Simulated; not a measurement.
# Mn3Sb4: one candidate of a structure search, part 3 of 4

Where does this trial cell of Mn3Sb4 go when cell and atoms are let free?

DFT PBE, scalar-relativistic, plane waves, PAW.

## (4) Relaxation on the finer mesh

The end of the coarse run is made exact in the group found at a tolerance of 0.06 Å and reduced to its primitive cell.

input.yaml reads:

```yaml
crystal:
  lattice:
    - [5.7970198327, 0.0, 0.0]
    - [0.0, 5.7970198327, 0.0]
    - [0.0, 0.0, 5.7970198327]
  atoms:
    - { symbol: Mn, position: [0.0, 0.0, 0.5], spin: 3.69 }
    - { symbol: Mn, position: [0.5, 0.0, 0.0], spin: 3.69 }
    - { symbol: Mn, position: [0.0, 0.5, 0.0], spin: 3.69 }
    - { symbol: Sb, position: [0.7217301291, 0.7217301291, 0.7217301291], spin: -0.23 }
    - { symbol: Sb, position: [0.2782698709, 0.2782698709, 0.7217301291], spin: -0.23 }
    - { symbol: Sb, position: [0.2782698709, 0.7217301291, 0.2782698709], spin: -0.23 }
    - { symbol: Sb, position: [0.7217301291, 0.2782698709, 0.2782698709], spin: -0.23 }
basis:
  ecutwfc: 420
kpoints:
  mp_grid: { grid: [8, 8, 8] }
hamiltonian:
  xc: pbe
scf:
  occupations: { method: gaussian, width: 0.1 }
output:
  forces: true
  stress: true
  eigenvalues: true
  populations: true
magnetization:
  spin_polarized: true
relax:
  adjacent_minimum: "off"
  f_tol: 0.01
  max_steps: 80
  cell: { stress_tol: 0.05 }
```

On the command line:

```bash
$ dft run input.yaml --threads 1 --pin off --max-ram 2560MiB --backend cpu --events-out ev --progress --plain --runs-dir out
```

Log:

```text
Warning: RAYON_NUM_THREADS=1 ignored (pool sized by the plan → 1); use --threads N
Engine: dft, x86_64-unknown-linux-gnu
Pseudopotentials: kind: paw
Pseudopotential: Mn, paw, valence charge 15, recommended cutoff 420 eV (normal), Mn.paw
Pseudopotential: Sb, paw, valence charge 15, recommended cutoff 420 eV (normal), Sb.paw
Functional definition: PBE
  parameter kappa = 0.804
  parameter beta = 0.06672455060314922
  exchange = pbe_x(kappa = kappa, mu = beta*pi^2/3)
  correlation = pbe_c(beta = beta)
Crystal: 7 atoms, lattice volume = 194.811 Å³
Basis set: ecut = 420 eV, 3791 PW (Γ), exchange–correlation on 80×80×80 points (8 copies of the dense FFT grid, shifted against one another)
Bands: 71, of which v1, the nominal top of the filled ones, is band 53 counted from 1 (52 counted from 0)
Symmetry: 24 space group operations
Space group: P-43m (ITA 215), of the structure as read, at distance tolerance 5.8e-5 Å
Magnetic group: BNS 215.70 (UNI 1572), of the structure as read, at distance tolerance 5.8e-5 Å
k-points: 35 of 512 (time reversal used)
Non-local potential: Mn, projectors of the file, l = 0: 3, l = 1: 2, l = 2: 3, l = 3: 1
Non-local potential: Sb, projectors of the file, l = 0: 2, l = 1: 2, l = 2: 2, l = 3: 2
PAW form: soft (Blöchl's): semilocal exchange-correlation on the pseudo side does not see the compensation charge
PAW one-centre angular grid: Mn, 590 points (default); XC on 64 Gauss nodes
PAW one-centre angular grid: Sb, 590 points (default); XC on 64 Gauss nodes
Initial density: superposition of atomic densities (chi_scale 0.1, normalization cell)
Starting moments: Σ|m| = 11.99 μB on 7 of 7 sites
Initial wavefunctions: pseudopotential atomic-orbital guess
Functional: x = pbe(κ = 0.804, μ = 0.2195149727645171), c = pbe(β = 0.06672455060314922)
iter 1 solved again at ethr=1.68e-3 eV; its pass at ethr=3.10e-3 eV (dr2=1.76e0 eV) is discarded
SCF iter   1: F=—  HF=-37628.085181 eV  |F-HF|=—  |Δ(HF+E_count)|=         —  Δρ=1.50e-2 (↑1.50e-2 ↓1.39e-2)  dr2=1.78e0  dr2_m=9.96e-2  M=9.543 μB ∫|m|=12.120 μB  β_m=0.30  ethr=1.68e-3  ⟨swp⟩=1.8  Hψ=24891  notcnv=0
Mixer restart at iter 1: flushing history
preconditioner: auto → Kerker (q_TF=auto, 2.461 Å⁻¹)  [metal: Δε(μ)=0.010 eV  Ē_g=6.876 eV  σ=0.100 eV  W_gap=0.06  n_scr=56 (ndim 8)  ℏωp=17.0 eV  f_vac=0.002  D(μ)=7.77/eV (n_scr^D=80)]
spin=Collinear: Kerker preconditioning applied to the charge; magnetization (m = ρ↑ − ρ↓) channel mixes plain (no charge-response kernel on spin).
SCF iter   2: F=—  HF=-37629.348229 eV  |F-HF|=—  |Δ(HF+E_count)|=    1.26e0  Δρ=1.15e-2 (↑1.05e-2 ↓1.15e-2)  dr2=1.23e0  dr2_m=4.72e-2  M=9.334 μB ∫|m|=12.183 μB  β_m=0.65  ethr=1.68e-3  ⟨swp⟩=2.1  Hψ=6239  notcnv=0
SCF iter   3: F=—  HF=-37630.890967 eV  |F-HF|=—  |Δ(HF+E_count)|=    1.54e0  Δρ=3.43e-3 (↑2.40e-3 ↓3.43e-3)  dr2=1.55e-1  dr2_m=1.93e-3  M=9.000 μB ∫|m|=12.366 μB  β_m=0.78  ethr=1.17e-3  ⟨swp⟩=3.4  Hψ=8595  notcnv=0  defer=238
SCF iter   4: F=—  HF=-37630.817625 eV  |F-HF|=—  |Δ(HF+E_count)|=         —  Δρ=5.77e-3 (↑5.77e-3 ↓3.88e-3)  dr2=1.48e-1  dr2_m=2.33e-3  M=9.000 μB ∫|m|=12.418 μB  β_m=0.78  ethr=1.47e-4  ⟨swp⟩=2.1  Hψ=7469  notcnv=0  defer=529
Mixer restart at iter 4: flushing history
SCF iter   5: F=—  HF=-37630.898915 eV  |F-HF|=—  |Δ(HF+E_count)|=   8.13e-2  Δρ=4.88e-3 (↑4.88e-3 ↓1.01e-3)  dr2=2.99e-2  dr2_m=9.79e-3  M=9.000 μB ∫|m|=12.532 μB  β_m=0.64  ethr=1.41e-4  ⟨swp⟩=2.0  Hψ=9569  notcnv=0  defer=535
SCF iter   6: F=—  HF=-37630.875179 eV  |F-HF|=—  |Δ(HF+E_count)|=   2.37e-2  Δρ=1.51e-3 (↑8.67e-4 ↓1.51e-3)  dr2=1.52e-2  dr2_m=2.41e-4  M=9.000 μB ∫|m|=12.501 μB  β_m=0.82  ethr=2.85e-5  ⟨swp⟩=2.0  Hψ=9304  notcnv=0  defer=534
SCF iter   7: F=—  HF=-37630.877928 eV  |F-HF|=—  |Δ(HF+E_count)|=   2.75e-3  Δρ=1.06e-3 (↑1.06e-3 ↓6.20e-4)  dr2=4.40e-3  dr2_m=9.34e-5  M=9.000 μB ∫|m|=12.533 μB  β_m=0.91  ethr=1.45e-5  ⟨swp⟩=2.0  Hψ=7044  notcnv=0  defer=535
SCF iter   8: F=—  HF=-37630.878216 eV  |F-HF|=—  |Δ(HF+E_count)|=   2.88e-4  Δρ=4.60e-4 (↑4.60e-4 ↓3.12e-4)  dr2=1.02e-3  dr2_m=1.15e-5  M=9.000 μB ∫|m|=12.522 μB  β_m=0.96  ethr=4.19e-6  ⟨swp⟩=1.6  Hψ=5657  notcnv=0  defer=534
SCF iter   9: F=—  HF=-37630.878258 eV  |F-HF|=—  |Δ(HF+E_count)|=   4.21e-5  Δρ=1.55e-4 (↑1.55e-4 ↓1.02e-4)  dr2=1.33e-4  dr2_m=1.57e-6  M=9.000 μB ∫|m|=12.517 μB  β_m=0.98  ethr=9.68e-7  ⟨swp⟩=2.0  Hψ=5735  notcnv=0  defer=533
SCF iter  10: F=—  HF=-37630.878261 eV  |F-HF|=—  |Δ(HF+E_count)|=   2.50e-6  Δρ=3.37e-5 (↑3.37e-5 ↓1.67e-5)  dr2=5.47e-6  dr2_m=1.66e-7  M=9.000 μB ∫|m|=12.515 μB  β_m=0.99  ethr=1.27e-7  ⟨swp⟩=2.0  Hψ=5854  notcnv=0  defer=533
SCF iter  11: F=—  HF=-37630.878260 eV  |F-HF|=—  |Δ(HF+E_count)|=   5.44e-7  Δρ=6.39e-6 (↑3.37e-6 ↓6.39e-6)  dr2=3.95e-7  dr2_m=7.18e-9  M=9.000 μB ∫|m|=12.515 μB  β_m=0.99  ethr=5.20e-9  ⟨swp⟩=2.0  Hψ=6210  notcnv=0  defer=533
SCF iter  12: F=—  HF=-37630.878260 eV  |F-HF|=—  |Δ(HF+E_count)|=   8.86e-8  Δρ=4.92e-6 (↑4.92e-6 ↓3.65e-6)  dr2=2.11e-7  dr2_m=1.04e-9  M=9.000 μB ∫|m|=12.515 μB  β_m=1.00  ethr=3.76e-10  ⟨swp⟩=2.1  Hψ=6202  notcnv=0  defer=533
SCF iter  13: F=—  HF=-37630.878260 eV  |F-HF|=—  |Δ(HF+E_count)|=   1.10e-8  Δρ=1.09e-6 (↑3.46e-7 ↓1.09e-6)  dr2=5.35e-9  dr2_m=3.93e-10  M=9.000 μB ∫|m|=12.515 μB  β_m=1.00  ethr=2.01e-10  ⟨swp⟩=2.0  Hψ=6115  notcnv=0  defer=533
SCF iter  14: F=-37630.878260 eV  HF=-37630.878260 eV  |F-HF|=3.01e-9  |Δ(HF+E_count)|=  6.11e-10  Δρ=6.65e-7 (↑5.12e-7 ↓6.65e-7)  dr2=3.52e-9  dr2_m=1.39e-11  M=9.000 μB ∫|m|=12.515 μB  ethr=5.10e-12  ⟨swp⟩=8.1  Hψ=19470  notcnv=0
SCF 1 converged in 14 iterations: F = -37630.878260 eV  dr2 = 3.52e-9
relax step   1: F+E_penalty+E_count = -37630.87826030 eV  Δ(F+E_penalty+E_count) = +0.000e0 eV  max|allowed force component| = 1.786e-2 eV/Å  Δτ_max = 0.0000 Å  P = +0.032 GPa  Ω = 194.811 Å³  (14 SCF iters, dr2 threshold 1.00e-7 eV, accepted)
[... 17 lines left out ...]
relax step   2: F+E_penalty+E_count = -37630.87889285 eV  Δ(F+E_penalty+E_count) = -6.326e-4 eV  max|allowed force component| = 8.917e-3 eV/Å  Δτ_max = 0.0197 Å  P = +0.044 GPa  Ω = 193.620 Å³  energy of the carried Pulay correction = +2.611e-4 eV  (9 SCF iters, dr2 threshold 1.99e-8 eV, accepted)
[... 15 lines left out ...]
relax step   3: F+E_penalty+E_count = -37630.87863486 eV  Δ(F+E_penalty+E_count) = +2.580e-4 eV  max|allowed force component| = 8.915e-3 eV/Å  Δτ_max = 0.0000 Å  P = +0.045 GPa  Ω = 193.620 Å³  stress off target by 4.48e-2 GPa  SCF on the basis re-selected at this cell (its energy is not comparable with the rows above)  (9 SCF iters)
basis re-selected at this cell: Δ(F+E_penalty+E_count) = +2.580e-4 eV, ΔP = +0.001 GPa vs the last step (what re-selecting the basis moved, of the pressure what is left beyond the Pulay correction that the steps carried, after the strain that the cell walked since its last selection, with what the two solves' SCF thresholds leave and, on support functions, any second-order correction that the steps lacked; it is no measure of the basis error at this ecutwfc). This SCF's stress stands 4.48e-2 GPa from its target on what of the cell is left free (relax.cell.stress_tol is 5.00e-2 GPa) and its largest allowed force component is 8.92e-3 eV/Å (relax.f_tol is 1.00e-2 eV/Å): within both
SCF converged after 9 iterations
Magnetization: 9.0006 μB (57.0003 up, 47.9997 down)
Absolute magnetization: 12.5234 μB (∫|ρ↑−ρ↓|, with the PAW one-centre terms)
Spin contamination: 1.3201 ħ² per cell (⟨S²⟩ above its minimum at these occupations)
Per-site moments (μB) at R_I (Å): [(3.364570769121488, 1.0814296081102117), (3.364570769121487, 1.0814296081102117), (3.3645707691214857, 1.0814296081102117), (-0.2077798377872441, 1.0814296081102117), (-0.2077798377872443, 1.0814296081102117), (-0.20777983778724424, 1.0814296081102117), (-0.2077798377872442, 1.0814296081102117)]
Free energy (F): -37630.878635 eV
Harris-Foulkes:  -37630.878635 eV  (|F-HF|=1.46e-11)
Internal energy: -37630.864354 eV  (E = F + TS)
E sigma→0 (E₀):  -37630.871495 eV
Entropy (-TS):   -0.014280 eV (-2.040 meV/atom)
Fermi energy:    8.439918 eV
--- Per-component energies (eV) ---
  E_band       = -1722.091949
  E_kinetic    = 1732.781595
  E_local      = -14502.024675  (includes V_loc(G=0)·N_el)
  E_nonlocal   = 2195.624036
  E_hartree    = 6280.549356
  E_xc         = -886.626118
  E_vxc        = -810.465585  (∫ρ·V_xc dr)
  E_paw        = -22217.070108  (= ΣΔE_a)
  E_vpaw       = -2899.105920  (= ΣTr[D̂ρ^β])
  E_aug_tail   = -0.000035  (compensation charges beyond the density's cutoff)
  E_ewald      = -10234.098405
  E_smearing   = -0.014280  (= −TS)
  E_closure    = -0.000000  (closes the sum)
  Σ components = -37630.878635   (vs F -37630.878635, Δ=0.00e0)
--- Forces (eV/Å), atoms counted from 1 ---
  atom   1  Mn     0.00000000     0.00000000     0.00000000
  atom   2  Mn    -0.00000000     0.00000000     0.00000000
  atom   3  Mn     0.00000000     0.00000000    -0.00000000
  atom   4  Sb     0.00891550     0.00891550     0.00891550
  atom   5  Sb    -0.00891550    -0.00891550     0.00891550
  atom   6  Sb    -0.00891550     0.00891550    -0.00891550
  atom   7  Sb     0.00891550    -0.00891550    -0.00891550
  max |Σ_I F_I| component: 3.12e-17 eV/Å
--- Stress (GPa, compression-positive) ---
        0.044837       0.000000      -0.000000
        0.000000       0.044837       0.000000
       -0.000000       0.000000       0.044837
  P = ⅓ Tr σ = 0.0448 GPa (0.448 kbar)
--- Band table (eV; the first three rows and the last of 70) ---
  k-point 0 ↑: bands = ["-72.4401", "-72.4400", "-72.4400", "-41.2166", "-41.2166", "-41.2166", "-41.2164", "-41.2164", "-41.2164", "-41.1606", "-41.1606", "-41.1606", "-19.8831", "-19.8789", "-19.8789", "-19.8758", "-19.8758", "-19.8758", "-19.8605", "-19.8605", "-19.8605", "-19.8563", "-19.8563", "-19.8563", "-19.8291", "-19.8291", "-19.8291", "-19.8277", "-19.8277", "-19.8196", "-19.8196", "-19.8196", "-1.8234", "0.3554", "0.3554", "0.3554", "4.2033", "4.2033", "4.6496", "5.6554", "5.6554", "5.6554", "6.1207", "6.1207", "6.1207", "6.2241", "6.2241", "6.2241", "6.2304", "6.2304", "6.2497", "6.6259", "6.7943", "6.7943", "8.0343", "8.0343", "8.0343", "8.4464", "8.4464", "8.4464", "11.1121", "11.1121", "11.1121", "12.3927", "12.3927", "12.8907", "12.8907", "12.8907", "13.2108", "13.6841", "15.0477"]
[... 3 lines left out ...]
--- Relaxed structure (2 steps of the walk, 2 accepted, 1 SCFs on fresh bases) ---
  F+E_penalty+E_count = -37630.87863486 eV   max|allowed force component| = 8.915e-3 eV/Å   (the final SCF, on the basis selected at the relaxed cell)
  cell:  # Å, volume = 193.6197 Å³
    - [5.7851749561729555, -1.5898952926321711e-34, 3.530871564709932e-34]
    - [-9.479186445030928e-35, 5.7851749561729555, -3.530871564709932e-34]
    - [3.530871564709932e-34, -3.530871564709932e-34, 5.7851749561729555]
  atoms:
    - { symbol: Mn, position: [-7.751977165154041e-35, 8.54982893200955e-20, 0.5] }
    - { symbol: Mn, position: [0.5, 8.549828932009549e-20, 1.93799429128851e-35] }
    - { symbol: Mn, position: [-6.090839201192461e-35, 0.5, -1.1074253093077203e-35] }
    - { symbol: Sb, position: [0.7197651194981461, 0.7197651194981461, 0.7197651194981461] }
    - { symbol: Sb, position: [0.28023488050185397, 0.28023488050185397, 0.7197651194981461] }
    - { symbol: Sb, position: [0.28023488050185397, 0.7197651194981461, 0.28023488050185397] }
    - { symbol: Sb, position: [0.7197651194981461, 0.28023488050185397, 0.28023488050185397] }
--- Löwdin populations: 7 sites ---
  site symbol       q [e]    m [muB]
     0     Mn     14.3705     3.6717
     1     Mn     14.3705     3.6717
     2     Mn     14.3705     3.6717
     3     Sb     15.3547    -0.5259
     4     Sb     15.3547    -0.5259
     5     Sb     15.3547    -0.5259
     6     Sb     15.3547    -0.5259
  spilling = 0.004472 (of n_electrons = 105.000000)
```

Wall time 3.2 min (1 thread of AMD EPYC 9R14 (Zen 4), shared host); peak memory 0.97 GiB.

The steps of the relaxation:

| step | energy from step 1 (eV/cell) | largest force component (eV/Å) | pressure (GPa) | volume (Å³) |
| --- | --- | --- | --- | --- |
| 1 | 0.0000 | 0.0179 | 0.03 | 194.81 |
| 2 | -0.0006 | 0.0089 | 0.04 | 193.62 |
| 3 | -0.0004 | 0.0089 | 0.04 | 193.62 |

Step 1 is the start. Step 3 repeats the geometry before it on a plane-wave basis chosen anew for that cell, so its energy need not be comparable with the rows above.

|  | before | after | change |
| --- | --- | --- | --- |
| a (Å) | 5.797 | 5.785 | -0.2 % |
| b (Å) | 5.797 | 5.785 | -0.2 % |
| c (Å) | 5.797 | 5.785 | -0.2 % |
| volume (Å³/atom) | 27.83 | 27.66 | -0.6 % |
| shortest distance (Å) | 2.619 | 2.622 | +0.1 % |
| space group (0.01 Å) | P-43m | P-43m | same |

The run keeps the 24 symmetry operations of the start, so it could not have lowered the symmetry.

Site by site:

| atom | moment in the atom's sphere (μB) | Löwdin electrons |
| --- | --- | --- |
| Mn1 | 3.36 | 14.37 |
| Mn2 | 3.36 | 14.37 |
| Mn3 | 3.36 | 14.37 |
| Sb4 | -0.21 | 15.35 |
| Sb5 | -0.21 | 15.35 |
| Sb6 | -0.21 | 15.35 |
| Sb7 | -0.21 | 15.35 |

The Löwdin counts miss 0.47 of the 105 electrons, which the atomic orbitals do not span, so they are no charges.

(Part 3 of 4 ends here.)
